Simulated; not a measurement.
# IrC6: one candidate of a structure search, part 2 of 2

Where does this trial cell of IrC6 go when cell and atoms are let free?

DFT PBE, scalar-relativistic, plane waves, PAW.

### 4 Final relaxation

The end of the coarse run is made exact in the group found at a tolerance of 0.06 Å and reduced to its primitive cell.

input.yaml reads:

```yaml
crystal:
  lattice:
    - [3.8346659023, 0.0, 0.0]
    - [0.0, 3.8346659023, 0.0]
    - [0.0, 0.0, 3.8346659023]
  atoms:
    - { symbol: Ir, position: [0.0, 0.0, 0.0] }
    - { symbol: C, position: [0.1807104157, 0.5, 0.5] }
    - { symbol: C, position: [0.5, 0.8192895843, 0.5] }
    - { symbol: C, position: [0.5, 0.1807104157, 0.5] }
    - { symbol: C, position: [0.8192895843, 0.5, 0.5] }
    - { symbol: C, position: [0.5, 0.5, 0.1807104157] }
    - { symbol: C, position: [0.5, 0.5, 0.8192895843] }
basis:
  ecutwfc: 420
kpoints:
  mp_grid: { grid: [10, 10, 10] }
hamiltonian:
  xc: pbe
scf:
  occupations: { method: gaussian, width: 0.1 }
output:
  forces: true
  stress: true
  eigenvalues: true
  write_density: true
  write_potential: true
  elf: true
  volumetric_format: npy
relax:
  adjacent_minimum: "off"
  f_tol: 0.01
  max_steps: 80
  cell: { stress_tol: 0.05 }
```

On the command line:

```bash
$ dft run input.yaml --threads 1 --pin off --max-ram 2048MiB --backend cpu --events-out ev --progress --plain --runs-dir out
```

Output, cut to the lines that bear on the results:

```text
Warning: RAYON_NUM_THREADS=1 ignored (pool sized by the plan → 1); use --threads N
[...]
Pseudopotentials: kind: paw
Pseudopotential: Ir, paw, valence charge 17, recommended cutoff 420 eV (normal), Ir.paw
Pseudopotential: C, paw, valence charge 4, recommended cutoff 420 eV (normal), C.paw
Functional definition: PBE
[...]
Crystal: 7 atoms, lattice volume = 56.387 Å³
Basis set: ecut = 420 eV, 1141 PW (Γ), exchange–correlation on 54×54×54 points (8 copies of the dense FFT grid, shifted against one another)
Bands: 28, of which v1, the nominal top of the filled ones, is band 21 counted from 1 (20 counted from 0)
Symmetry: 48 space group operations
Space group: Pm-3m (ITA 221), of the structure as read, at distance tolerance 3.8e-5 Å
k-points: 56 of 1000
[...]
SCF iter   1: F=—  HF=-13420.138712 eV  |F-HF|=—  |Δ(HF+E_count)|=         —  Δρ=3.80e-2  dr2=1.68e0  ethr=1.77e-3  ⟨swp⟩=5.1  Hψ=6270  notcnv=0
[...]
        0.000000      -0.000000       0.005872
  P = ⅓ Tr σ = 0.0059 GPa (0.059 kbar)
--- Band table (eV; the first three rows and the last of 56) ---
[... band rows left out ...]
[...]
--- Relaxed structure (3 steps of the walk, 3 accepted, 1 SCFs on fresh bases) ---
  F+E_penalty+E_count = -13419.93519631 eV   max|allowed force component| = 6.244e-5 eV/Å   (the final SCF, on the basis selected at the relaxed cell)
  cell:  # Å, volume = 56.4537 Å³
    - [3.836165572943427, 5.135813185032629e-34, 0.0]
    - [5.135813185032629e-34, 3.836165572943427, -1.6049416203226965e-35]
    - [-1.6049416203226965e-35, -1.6049416203226965e-35, 3.836165572943427]
  atoms:
    - { symbol: Ir, position: [-4.039100891368036e-21, -9.087977005578182e-21, -4.543988502789063e-21] }
    - { symbol: C, position: [0.180593106870419, 0.5, 0.5] }
    - { symbol: C, position: [0.5, 0.8194068931295811, 0.5] }
    - { symbol: C, position: [0.5, 0.180593106870419, 0.5] }
    - { symbol: C, position: [0.8194068931295811, 0.5, 0.5] }
    - { symbol: C, position: [0.5, 0.5, 0.180593106870419] }
    - { symbol: C, position: [0.5, 0.5, 0.8194068931295811] }
```

It took 24 s on 1 thread of Arm Neoverse V1, shared host; peak memory 0.37 GiB.

The steps of the relaxation:

| step | E - E(step 1) (eV/cell) | largest force component (eV/Å) | pressure (GPa) | volume (Å³) |
| --- | --- | --- | --- | --- |
| 1 | 0.0000 | 0.0279 | 0.26 | 56.39 |
| 2 | 0.0001 | 0.0238 | 0.11 | 56.42 |
| 3 | 0.0002 | 0.0001 | 0.00 | 56.45 |
| 4 | -0.0001 | 0.0001 | 0.01 | 56.45 |

Step 1 is the start. Step 4 repeats the geometry before it on a plane-wave basis chosen anew for that cell, so its energy need not be comparable with the rows above.

|  | before | after | change |
| --- | --- | --- | --- |
| a (Å) | 3.835 | 3.836 | 0.0 % |
| b (Å) | 3.835 | 3.836 | 0.0 % |
| c (Å) | 3.835 | 3.836 | 0.0 % |
| volume (Å³/atom) | 8.06 | 8.06 | +0.1 % |
| shortest distance (Å) | 1.386 | 1.386 | 0.0 % |
| space group (0.01 Å) | Pm-3m | Pm-3m | same |

The run keeps the 48 symmetry operations of the start, so it could not have lowered the symmetry.

Density in a lattice plane of the grid's cell (edges 3.84 and 3.84 Å, at 0.500 of the third edge), which holds C.

Ten even steps from ' ' (0.09 e/Å³) to '@' (2.09 e/Å³):
```
              ..--++##@@@@@@##++--..            
            ..::--++##@@@@@@##++--::..          
            ..::==++##%%%%%%##++==::..          
          ....::==**##########**==::....        
      ......::--==++##########++==--::......    
....::::::------==++++******++++==------::::::..
----======++++======================++++======--
********####**++==----::::::----==++**####******
%%%%%%%%%%####**++--::::..::::--++**####%%%%%%%%
@@@@@@@@%%####**++--::......::--++**####%%@@@@@@
%%%%%%%%%%####**++--::::..::::--++**####%%%%%%%%
********####**++==----::::::----==++**####******
----======++++======================++++======--
....::::::------==++++******++++==------::::::..
      ......::--==++##########++==--::......    
          ....::==**##########**==::....        
            ..::==++##%%%%%%##++==::..          
            ..::--++##@@@@@@##++--::..          
              ..--++##@@@@@@##++--..            
              ..::==**%%@@%%**==::..            
```
Columns run along the first of these edges and rows up along the second, over one cell in 24 and 20 even steps from the bottom left corner. Atoms in the plane (fractional): C at (0.18, 0.50), C at (0.82, 0.50), C at (0.50, 0.18), C at (0.50, 0.82).

ELF in the same plane.

Ten even steps from ' ' (0.01) to '@' (0.90):
```
        ....--++##%%@@@@@@@@@@%%##++--....      
        ..::--++####**++==++**####++--::..      
      ....::==****++--..  ..--++****==::....    
......::::--++**##**--      --**##**++--::::....
------====++**##%%##++::..::++##%%##**++====----
**********####%%%%%%##++==++##%%%%%%####********
%%%%########%%%%####**++++++**####%%%%########%%
@@@@##**==++**####++==--::--==++####**++==**##@@
@@@@**--....--++++==::..  ..::==++++--....--**@@
@@@@**::    ..====--::      ::--====..    ::**@@
@@@@**--....--++++==::..  ..::==++++--....--**@@
@@@@##**==++**####++==--::--==++####**++==**##@@
%%%%########%%%%####**++++++**####%%%%########%%
**********####%%%%%%##++==++##%%%%%%####********
------====++**##%%##++::..::++##%%##**++====----
......::::--++**##**--      --**##**++--::::....
      ....::==****++--..  ..--++****==::....    
        ..::--++####**++==++**####++--::..      
        ....--++##%%@@@@@@@@@@%%##++--....      
        ....--++##%%@@@@@@@@@@%%##++--....      
```
Columns run along the first of these edges and rows up along the second, over one cell in 24 and 20 even steps from the bottom left corner. Atoms in the plane (fractional): C at (0.18, 0.50), C at (0.82, 0.50), C at (0.50, 0.18), C at (0.50, 0.82).

Both are smooth fields of the valence electrons: close to the nuclei they are not physical.

Maxima of ELF outside the ion cores: 0.90 on the C–C line, 0.7 Å from C.

### 5 Summary of results

The summary covers parts 1 to 2. Changes of volume or cell count from the first structure of part 1.

| quantity | value |
| --- | --- |
| symmetry at the end (tolerance 0.05 Å) | space group Pm-3m (No. 221) |
| conventional cell | a = 3.836 Å, b = 3.836 Å, c = 3.836 Å, α = 90.00°, β = 90.00°, γ = 90.00° |
| volume | 8.06 Å³/atom |
| energy over the elements | +3.01 eV/atom |
| gap on the mesh | none (metal) |

What this shows: The space group Pm-3m (No. 221) is kept, and the volume per atom shrinks by 34.4 % from the first guess. With a positive formation energy it can't be a ground state. No finished test with a distortion of lower symmetry is shown, so the end may be a saddle point. Spin-orbit coupling is left out for Ir.
